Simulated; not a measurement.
# Al5Cl: from a guess to a relaxed structure, part 2 of 4

The task: take a trial cell of Al5Cl to zero force and stress.

DFT PBE, scalar-relativistic, plane waves, PAW. The steps go on from the part before.

## Step 4: Relaxation on the finer mesh

The end of the coarse run is made exact in the group found at a tolerance of 0.06 Å and reduced to its primitive cell.

File input.yaml:

```yaml
crystal:
  lattice:
    - [5.4742416181, 0.0, 0.0]
    - [-2.7371208091, 4.7408323077, 0.0]
    - [0.0, 0.0, 4.629864615]
  atoms:
    - { symbol: Al, position: [0.6666666667, 0.3333333333, 0.0] }
    - { symbol: Al, position: [0.5, 0.0, 0.5] }
    - { symbol: Al, position: [0.5, 0.5, 0.5] }
    - { symbol: Al, position: [0.0, 0.5, 0.5] }
    - { symbol: Al, position: [0.3333333333, 0.6666666667, 0.0] }
    - { symbol: Cl, position: [0.0, 0.0, 0.0] }
basis:
  ecutwfc: 420
kpoints:
  mp_grid: { grid: [12, 12, 8] }
hamiltonian:
  xc: pbe
scf:
  occupations: { method: gaussian, width: 0.1 }
output:
  forces: true
  stress: true
  eigenvalues: true
relax:
  adjacent_minimum: "off"
  f_tol: 0.01
  max_steps: 80
  cell: { stress_tol: 0.05 }
```

The run is started by

```
dft run input.yaml --threads 1 --pin off --max-ram 2560MiB --backend cpu --events-out ev --progress --plain --runs-dir out
```

What it wrote:

```text
Warning: RAYON_NUM_THREADS=1 ignored (pool sized by the plan → 1); use --threads N
Engine: dft, x86_64-unknown-linux-gnu
Pseudopotentials: kind: paw
Pseudopotential: Al, paw, valence charge 3, recommended cutoff 420 eV (normal), Al.paw
Pseudopotential: Cl, paw, valence charge 7, recommended cutoff 420 eV (normal), Cl.paw
Functional definition: PBE
  parameter kappa = 0.804
  parameter beta = 0.06672455060314922
  exchange = pbe_x(kappa = kappa, mu = beta*pi^2/3)
  correlation = pbe_c(beta = beta)
Crystal: 6 atoms, lattice volume = 120.156 Å³
Basis set: ecut = 420 eV, 2325 PW (Γ), exchange–correlation on 80×80×64 points (8 copies of the dense FFT grid, shifted against one another)
Bands: 17, of which v1, the nominal top of the filled ones, is band 11 counted from 1 (10 counted from 0)
Symmetry: 24 space group operations
Space group: P6/mmm (ITA 191), of the structure as read, at distance tolerance 4.9e-5 Å
k-points: 95 of 1152
Non-local potential: Al, projectors of the file, l = 0: 2, l = 1: 2, l = 2: 1
Non-local potential: Cl, projectors of the file, l = 0: 2, l = 1: 2, l = 2: 2
PAW form: soft (Blöchl's): semilocal exchange-correlation on the pseudo side does not see the compensation charge
PAW one-centre angular grid: Al, 110 points (default); XC on 64 Gauss nodes
PAW one-centre angular grid: Cl, 110 points (default); XC on 64 Gauss nodes
Initial density: superposition of atomic densities (neutral atoms: chi_scale 0, normalization atom), corrected by the library's trained network
Initial wavefunctions: pseudopotential atomic-orbital guess
Functional: x = pbe(κ = 0.804, μ = 0.2195149727645171), c = pbe(β = 0.06672455060314922)
SCF iter   1: F=—  HF=-3766.184297 eV  |F-HF|=—  |Δ(HF+E_count)|=         —  Δρ=3.09e-3  dr2=2.53e-2  ethr=1.77e-3  ⟨swp⟩=6.8  Hψ=10147  notcnv=0
preconditioner: auto → Kerker (q_TF=auto, 2.056 Å⁻¹)  [metal: Δε(μ)=0.012 eV  Ē_g=7.076 eV  σ=0.100 eV  W_gap=0.06  n_scr=20 (ndim 8)  ℏωp=15.9 eV  f_vac=0.000  D(μ)=3.13/eV (n_scr^D=20)]
SCF iter   2: F=—  HF=-3766.178958 eV  |F-HF|=—  |Δ(HF+E_count)|=   5.34e-3  Δρ=1.30e-3  dr2=4.20e-3  ethr=1.15e-4  ⟨swp⟩=1.5  Hψ=2764  notcnv=0
SCF iter   3: F=—  HF=-3766.178174 eV  |F-HF|=—  |Δ(HF+E_count)|=   7.85e-4  Δρ=5.18e-4  dr2=4.92e-4  ethr=1.91e-5  ⟨swp⟩=1.9  Hψ=2046  notcnv=0
SCF iter   4: F=—  HF=-3766.178066 eV  |F-HF|=—  |Δ(HF+E_count)|=   1.07e-4  Δρ=7.88e-5  dr2=1.20e-5  ethr=2.23e-6  ⟨swp⟩=2.0  Hψ=2580  notcnv=0
SCF iter   5: F=—  HF=-3766.178169 eV  |F-HF|=—  |Δ(HF+E_count)|=   1.03e-4  Δρ=1.65e-5  dr2=6.07e-7  ethr=5.45e-8  ⟨swp⟩=2.8  Hψ=2607  notcnv=0
SCF iter   6: F=-3766.178170 eV  HF=-3766.178170 eV  |F-HF|=1.33e-8  |Δ(HF+E_count)|=   2.94e-7  Δρ=4.75e-6  dr2=7.00e-8  ethr=4.55e-10  ⟨swp⟩=8.0  Hψ=8254  notcnv=0
SCF 1 converged in 6 iterations: F = -3766.178170 eV  dr2 = 7.00e-8
relax step   1: F+E_penalty+E_count = -3766.17816962 eV  Δ(F+E_penalty+E_count) = +0.000e0 eV  max|allowed force component| = 4.240e-18 eV/Å  Δτ_max = 0.0000 Å  P = +0.268 GPa  Ω = 120.156 Å³  (6 SCF iters, dr2 threshold 1.00e-7 eV, accepted)
Crystal: 6 atoms, lattice volume = 120.788 Å³
Initial density: handed on by an earlier stage of this run
Initial wavefunctions: those handed on with the density
iter 1 solved again at ethr=4.84e-6 eV; its pass at ethr=3.10e-3 eV (dr2=1.07e-3 eV) is discarded
SCF iter   1: F=—  HF=-3766.181159 eV  |F-HF|=—  |Δ(HF+E_count)|=         —  Δρ=5.59e-4  dr2=1.17e-3  ethr=4.84e-6  ⟨swp⟩=2.1  Hψ=10897  notcnv=0
preconditioner: auto → Kerker (q_TF=auto, 2.054 Å⁻¹)  [metal: Δε(μ)=0.012 eV  Ē_g=7.106 eV  σ=0.100 eV  W_gap=0.06  n_scr=20 (ndim 8)  ℏωp=15.8 eV  f_vac=0.000  D(μ)=3.15/eV (n_scr^D=20)]
SCF iter   2: F=—  HF=-3766.180915 eV  |F-HF|=—  |Δ(HF+E_count)|=   2.44e-4  Δρ=2.84e-4  dr2=2.85e-4  ethr=4.84e-6  ⟨swp⟩=1.3  Hψ=1758  notcnv=0
SCF iter   3: F=—  HF=-3766.180947 eV  |F-HF|=—  |Δ(HF+E_count)|=   3.24e-5  Δρ=7.76e-5  dr2=2.26e-5  ethr=1.29e-6  ⟨swp⟩=2.1  Hψ=2366  notcnv=0
SCF iter   4: F=—  HF=-3766.180942 eV  |F-HF|=—  |Δ(HF+E_count)|=   5.08e-6  Δρ=2.73e-5  dr2=1.21e-6  ethr=1.03e-7  ⟨swp⟩=2.7  Hψ=2542  notcnv=0
SCF iter   5: F=-3766.180942 eV  HF=-3766.180942 eV  |F-HF|=6.98e-9  |Δ(HF+E_count)|=   3.30e-8  Δρ=4.80e-6  dr2=4.25e-8  ethr=2.73e-9  ⟨swp⟩=5.2  Hψ=7523  notcnv=0
SCF 2 converged in 5 iterations: F = -3766.180942 eV  dr2 = 4.25e-8
relax step   2: F+E_penalty+E_count = -3766.18094201 eV  Δ(F+E_penalty+E_count) = -2.772e-3 eV  max|allowed force component| = 1.754e-17 eV/Å  Δτ_max = 0.0000 Å  P = +0.021 GPa  Ω = 120.788 Å³  energy of the carried Pulay correction = -1.354e-4 eV  (5 SCF iters, dr2 threshold 6.00e-7 eV, accepted)
Crystal: 6 atoms, lattice volume = 120.684 Å³
iter 1 solved again at ethr=7.51e-6 eV; its pass at ethr=3.10e-3 eV (dr2=1.65e-3 eV) is discarded
SCF iter   1: F=—  HF=-3766.182608 eV  |F-HF|=—  |Δ(HF+E_count)|=         —  Δρ=7.91e-4  dr2=1.61e-3  ethr=7.51e-6  ⟨swp⟩=1.3  Hψ=11191  notcnv=0
preconditioner: auto → Kerker (q_TF=auto, 2.054 Å⁻¹)  [metal: Δε(μ)=0.027 eV  Ē_g=7.096 eV  σ=0.100 eV  W_gap=0.15  n_scr=20 (ndim 8)  ℏωp=15.9 eV  f_vac=0.000  D(μ)=3.08/eV (n_scr^D=20)]
SCF iter   2: F=—  HF=-3766.182300 eV  |F-HF|=—  |Δ(HF+E_count)|=   3.08e-4  Δρ=4.62e-4  dr2=5.40e-4  ethr=7.30e-6  ⟨swp⟩=1.0  Hψ=1615  notcnv=0
SCF iter   3: F=—  HF=-3766.182155 eV  |F-HF|=—  |Δ(HF+E_count)|=   1.45e-4  Δρ=5.68e-5  dr2=8.22e-6  ethr=2.45e-6  ⟨swp⟩=2.4  Hψ=2359  notcnv=0
SCF iter   4: F=—  HF=-3766.182282 eV  |F-HF|=—  |Δ(HF+E_count)|=   1.27e-4  Δρ=2.63e-5  dr2=1.63e-6  ethr=3.73e-8  ⟨swp⟩=2.4  Hψ=2609  notcnv=0
SCF iter   5: F=—  HF=-3766.182282 eV  |F-HF|=—  |Δ(HF+E_count)|=   3.18e-8  Δρ=9.75e-6  dr2=2.85e-7  ethr=7.43e-9  ⟨swp⟩=2.2  Hψ=2419  notcnv=0
SCF iter   6: F=-3766.182282 eV  HF=-3766.182282 eV  |F-HF|=5.13e-9  |Δ(HF+E_count)|=   1.13e-7  Δρ=2.10e-6  dr2=9.14e-9  ethr=9.17e-10  ⟨swp⟩=4.7  Hψ=6086  notcnv=0
SCF 3 converged in 6 iterations: F = -3766.182282 eV  dr2 = 9.14e-9
relax step   3: F+E_penalty+E_count = -3766.18228211 eV  Δ(F+E_penalty+E_count) = -1.340e-3 eV  max|allowed force component| = 5.782e-18 eV/Å  Δτ_max = 0.0000 Å  P = +0.142 GPa  Ω = 120.684 Å³  energy of the carried Pulay correction = -6.310e-5 eV  (6 SCF iters, dr2 threshold 2.02e-7 eV, accepted)
Crystal: 6 atoms, lattice volume = 121.070 Å³
iter 1 solved again at ethr=1.29e-6 eV; its pass at ethr=3.10e-3 eV (dr2=2.83e-4 eV) is discarded
SCF iter   1: F=—  HF=-3766.182297 eV  |F-HF|=—  |Δ(HF+E_count)|=         —  Δρ=2.73e-4  dr2=2.88e-4  ethr=1.29e-6  ⟨swp⟩=2.2  Hψ=10507  notcnv=0
preconditioner: auto → Kerker (q_TF=auto, 2.053 Å⁻¹)  [metal: Δε(μ)=0.017 eV  Ē_g=7.088 eV  σ=0.100 eV  W_gap=0.09  n_scr=20 (ndim 8)  ℏωp=15.8 eV  f_vac=0.000  D(μ)=3.09/eV (n_scr^D=20)]
SCF iter   2: F=—  HF=-3766.182235 eV  |F-HF|=—  |Δ(HF+E_count)|=   6.27e-5  Δρ=1.29e-4  dr2=6.45e-5  ethr=1.29e-6  ⟨swp⟩=1.5  Hψ=2041  notcnv=0
SCF iter   3: F=—  HF=-3766.182340 eV  |F-HF|=—  |Δ(HF+E_count)|=   1.05e-4  Δρ=4.71e-5  dr2=9.87e-6  ethr=2.93e-7  ⟨swp⟩=1.3  Hψ=1765  notcnv=0
SCF iter   4: F=—  HF=-3766.182337 eV  |F-HF|=—  |Δ(HF+E_count)|=   2.81e-6  Δρ=1.65e-5  dr2=4.78e-7  ethr=4.49e-8  ⟨swp⟩=2.7  Hψ=2548  notcnv=0
SCF iter   5: F=-3766.182337 eV  HF=-3766.182337 eV  |F-HF|=8.54e-10  |Δ(HF+E_count)|=   8.14e-8  Δρ=4.13e-6  dr2=3.29e-8  ethr=4.45e-10  ⟨swp⟩=5.1  Hψ=6690  notcnv=0
SCF 4 converged in 5 iterations: F = -3766.182337 eV  dr2 = 3.29e-8
relax step   4: F+E_penalty+E_count = -3766.18233695 eV  Δ(F+E_penalty+E_count) = -5.484e-5 eV  max|allowed force component| = 1.214e-17 eV/Å  Δτ_max = 0.0000 Å  P = -0.037 GPa  Ω = 121.070 Å³  energy of the carried Pulay correction = -1.657e-4 eV  (5 SCF iters, dr2 threshold 9.78e-8 eV, accepted)
Initial wavefunctions: pseudopotential atomic-orbital guess (no wavefunctions were taken with the density)
iter 1 solved again at ethr=2.30e-7 eV; its pass at ethr=3.10e-3 eV (dr2=5.06e-5 eV) is discarded
SCF iter   1: F=—  HF=-3766.182450 eV  |F-HF|=—  |Δ(HF+E_count)|=         —  Δρ=1.52e-5  dr2=4.64e-8  ethr=2.30e-7  ⟨swp⟩=3.1  Hψ=14450  notcnv=0
preconditioner: auto → Kerker (q_TF=auto, 2.053 Å⁻¹)  [metal: Δε(μ)=0.019 eV  Ē_g=7.084 eV  σ=0.100 eV  W_gap=0.11  n_scr=20 (ndim 8)  ℏωp=15.8 eV  f_vac=0.000  D(μ)=3.09/eV (n_scr^D=20)]
SCF iter   2: F=—  HF=-3766.182573 eV  |F-HF|=—  |Δ(HF+E_count)|=   1.23e-4  Δρ=7.82e-6  dr2=1.74e-8  ethr=2.11e-10  ⟨swp⟩=2.5  Hψ=2957  notcnv=0
SCF iter   3: F=—  HF=-3766.182573 eV  |F-HF|=—  |Δ(HF+E_count)|=   1.94e-7  Δρ=1.28e-6  dr2=2.67e-9  ethr=7.89e-11  ⟨swp⟩=2.0  Hψ=2567  notcnv=0
SCF iter   4: F=—  HF=-3766.182573 eV  |F-HF|=—  |Δ(HF+E_count)|=   2.78e-9  Δρ=5.13e-7  dr2=6.10e-10  ethr=1.21e-11  ⟨swp⟩=2.6  Hψ=2564  notcnv=0
SCF iter   5: F=-3766.182573 eV  HF=-3766.182573 eV  |F-HF|=2.36e-11  |Δ(HF+E_count)|=  4.77e-10  Δρ=1.98e-7  dr2=5.31e-11  ethr=1.00e-12  ⟨swp⟩=3.7  Hψ=7295  notcnv=0
SCF 5 converged in 5 iterations: F = -3766.182573 eV  dr2 = 5.31e-11
relax step   5: F+E_penalty+E_count = -3766.18257289 eV  Δ(F+E_penalty+E_count) = -2.359e-4 eV  max|allowed force component| = 1.369e-17 eV/Å  Δτ_max = 0.0000 Å  P = -0.034 GPa  Ω = 121.070 Å³  stress off target by 4.24e-2 GPa  SCF on the basis re-selected at this cell (its energy is not comparable with the rows above)  (5 SCF iters)
basis re-selected at this cell: Δ(F+E_penalty+E_count) = -2.359e-4 eV, ΔP = +0.003 GPa vs the last step (what re-selecting the basis moved, of the pressure what is left beyond the Pulay correction that the steps carried, after the strain that the cell walked since its last selection, with what the two solves' SCF thresholds leave and, on support functions, any second-order correction that the steps lacked; it is no measure of the basis error at this ecutwfc). This SCF's stress stands 4.24e-2 GPa from its target on what of the cell is left free (relax.cell.stress_tol is 5.00e-2 GPa) and its largest allowed force component is 1.37e-17 eV/Å (relax.f_tol is 1.00e-2 eV/Å): within both
SCF converged after 5 iterations
Free energy (F): -3766.182573 eV
Harris-Foulkes:  -3766.182573 eV  (|F-HF|=2.36e-11)
Internal energy: -3766.167112 eV  (E = F + TS)
E sigma→0 (E₀):  -3766.174842 eV
Entropy (-TS):   -0.015461 eV (-2.577 meV/atom)
Fermi energy:    5.646223 eV
--- Per-component energies (eV) ---
  E_band       = 19.382786
  E_kinetic    = 266.688444
  E_local      = -249.578345  (includes V_loc(G=0)·N_el)
  E_nonlocal   = 82.107375
  E_hartree    = 97.880412
  E_xc         = -301.324927
  E_vxc        = -260.822724  (∫ρ·V_xc dr)
  E_paw        = -2995.519845  (= ΣΔE_a)
  E_vpaw       = -14.772966  (= ΣTr[D̂ρ^β])
  E_aug_tail   = 0.000081  (compensation charges beyond the density's cutoff)
  E_ewald      = -666.420307
  E_smearing   = -0.015461  (= −TS)
  E_closure    = 0.000000  (closes the sum)
  Σ components = -3766.182573   (vs F -3766.182573, Δ=0.00e0)
--- Forces (eV/Å), atoms counted from 1 ---
  atom   1  Al     0.00000000     0.00000000     0.00000000
  atom   2  Al    -0.00000000    -0.00000000     0.00000000
  atom   3  Al     0.00000000    -0.00000000     0.00000000
  atom   4  Al     0.00000000     0.00000000     0.00000000
  atom   5  Al     0.00000000    -0.00000000     0.00000000
  atom   6  Cl    -0.00000000     0.00000000     0.00000000
  max |Σ_I F_I| component: 6.94e-18 eV/Å
--- Stress (GPa, compression-positive) ---
       -0.029660      -0.000000      -0.000000
        0.000000      -0.029660       0.000000
       -0.000000       0.000000      -0.042428
  P = ⅓ Tr σ = -0.0339 GPa (-0.339 kbar)
--- Band table (eV; the first three rows and the last of 95) ---
  k-point 0: bands = ["-9.3218", "-3.4803", "0.6028", "1.4243", "1.4243", "1.7589", "2.1478", "2.1478", "3.7183", "4.0579", "6.1223", "6.1223", "6.7762", "8.2413", "8.2413", "8.4440", "9.2055"]
  k-point 1: bands = ["-9.3134", "-3.4036", "0.6966", "1.1711", "1.4709", "1.4709", "2.2540", "2.2540", "3.3290", "5.1367", "5.8946", "5.9761", "5.9761", "7.1908", "7.1908", "9.4490", "9.5199"]
  k-point 2: bands = ["-9.2928", "-3.1831", "0.1784", "0.9672", "1.5926", "1.5926", "2.5721", "2.5721", "3.0197", "4.6977", "5.6234", "5.6234", "5.9018", "5.9018", "6.8242", "10.0633", "10.2263"]
  k-point 94: bands = ["-9.2213", "-1.1472", "-1.1472", "-0.6598", "-0.6598", "0.8786", "3.2167", "3.2167", "3.6963", "4.2073", "5.8629", "5.8629", "8.3048", "8.3048", "9.0932", "10.4230", "10.9324"]
--- Relaxed structure (4 steps of the walk, 4 accepted, 1 SCFs on fresh bases) ---
  F+E_penalty+E_count = -3766.18257289 eV   max|allowed force component| = 1.369e-17 eV/Å   (the final SCF, on the basis selected at the relaxed cell)
  cell:  # Å, volume = 121.0701 Å³
    - [5.525877929872992, 2.913996452056335e-11, 0.0]
    - [-2.7629389649617315, 4.7855506654672055, 0.0]
    - [0.0, 0.0, 4.578294964107666]
  atoms:
    - { symbol: Al, position: [0.6666666666666669, 0.33333333333333337, 0.0] }
    - { symbol: Al, position: [0.5, 4.0389678347315804e-28, 0.5] }
    - { symbol: Al, position: [0.5, 0.5, 0.5] }
    - { symbol: Al, position: [5.551115123125783e-17, 0.5000000000000001, 0.5] }
    - { symbol: Al, position: [0.3333333333333334, 0.6666666666666669, 0.0] }
    - { symbol: Cl, position: [-2.6185837907288595e-36, 3.385358342493504e-35, 0.0] }
```

Wall time 2.2 min (1 thread of Intel Xeon at 2.50GHz (Skylake/Cascade Lake), shared host); peak memory 0.49 GiB.

The steps of the relaxation:

| step | E - E(step 1) (eV/cell) | largest force component (eV/Å) | pressure (GPa) | volume (Å³) |
| --- | --- | --- | --- | --- |
| 1 | 0.0000 | 0.0000 | 0.27 | 120.16 |
| 2 | -0.0028 | 0.0000 | 0.02 | 120.79 |
| 3 | -0.0041 | 0.0000 | 0.14 | 120.68 |
| 4 | -0.0042 | 0.0000 | -0.04 | 121.07 |
| 5 | -0.0044 | 0.0000 | -0.03 | 121.07 |

Step 1 is the start. Step 5 repeats the geometry before it on a plane-wave basis chosen anew for that cell, so its energy need not be comparable with the rows above.

|  | before | after | change |
| --- | --- | --- | --- |
| a (Å) | 5.474 | 5.526 | +0.9 % |
| b (Å) | 5.474 | 5.526 | +0.9 % |
| c (Å) | 4.630 | 4.578 | -1.1 % |
| volume (Å³/atom) | 20.03 | 20.18 | +0.8 % |
| shortest distance (Å) | 2.737 | 2.763 | +0.9 % |
| space group (0.01 Å) | P6/mmm | P6/mmm | same |

Forces and stress were held to the start's 24 operations: a distortion of lower symmetry was not tested.

## Step 5: The kicked end on a coarse mesh

The end of the kicked run is made exact in the group found at a tolerance of 0.05 Å and reduced to its primitive cell.

File input.yaml:

```yaml
crystal:
  lattice:
    - [5.5700321101, 0.0, 0.0]
    - [0.0, 4.4882138045, 0.0]
    - [-0.5090835411, 0.0, 9.9163662624]
  atoms:
    - { symbol: Al, position: [0.4740762613, 0.0, 0.818512007] }
    - { symbol: Al, position: [0.0906287767, 0.0, 0.3768300378] }
    - { symbol: Al, position: [0.5658606824, 0.5, 0.0062767093] }
    - { symbol: Al, position: [0.9107642128, 0.5, 0.511586217] }
    - { symbol: Al, position: [0.2087639914, 0.5, 0.7732388613] }
    - { symbol: Al, position: [0.8974253843, 0.5, 0.2406331591] }
    - { symbol: Al, position: [0.7118096368, 0.5, 0.751202815] }
    - { symbol: Al, position: [0.4026667142, 0.5, 0.258121781] }
    - { symbol: Al, position: [0.9721875234, 0.0, 0.6760346096] }
    - { symbol: Al, position: [0.3413612447, 0.0, 0.0979709081] }
    - { symbol: Cl, position: [0.9580541653, 0.0, 0.0157934393] }
    - { symbol: Cl, position: [0.4664014064, 0.0, 0.4737994555] }
basis:
  ecutwfc: 420
kpoints:
  mp_grid: { grid: [4, 4, 2] }
hamiltonian:
  xc: pbe
scf:
  occupations: { method: gaussian, width: 0.1 }
  lower_state_search: "off"
output:
  forces: true
  stress: true
  eigenvalues: true
```

The run is started by

```
dft run input.yaml --threads 1 --pin off --max-ram 2560MiB --backend cpu --events-out ev --progress --plain --runs-dir out
```

What it wrote, cut to the lines that bear on the results:

```text
[...]
SCF converged after 7 iterations
Free energy (F): -7533.235517 eV
[...]
E sigma→0 (E₀):  -7533.218212 eV
Entropy (-TS):   -0.034610 eV (-2.884 meV/atom)
Fermi energy:    5.614946 eV
[...]
--- Forces (eV/Å), atoms counted from 1 ---
  atom   1  Al     0.03968872     0.00000000    -0.08987414
  atom   2  Al    -0.17747468     0.00000000     0.09282202
  atom   3  Al    -0.00351398     0.00000000    -0.06068273
[...]
  atom   5  Al    -0.00675725     0.00000000    -0.06438130
  atom   6  Al     0.09822508     0.00000000     0.23214257
  atom   7  Al     0.04424853     0.00000000    -0.03844724
  atom   8  Al     0.06022510     0.00000000    -0.10739996
[...]
--- Stress (GPa, compression-positive) ---
       -0.479891       0.000000      -0.014272
        0.000000       1.240759       0.000000
       -0.014274       0.000000      -0.148915
  P = ⅓ Tr σ = 0.2040 GPa (2.040 kbar)
--- Band table (eV; the first three rows and the last of 18) ---
[...]
```

Wall time 21 s (1 thread of Intel Xeon at 2.50GHz (Skylake/Cascade Lake), shared host); peak memory 0.44 GiB.

From the probe: pressure 0.2 GPa, largest force 0.25 eV/Å, gap on this mesh none (metal). A guess like this is first relaxed loosely on the coarse mesh.

(Continued in part 3 of 4.)
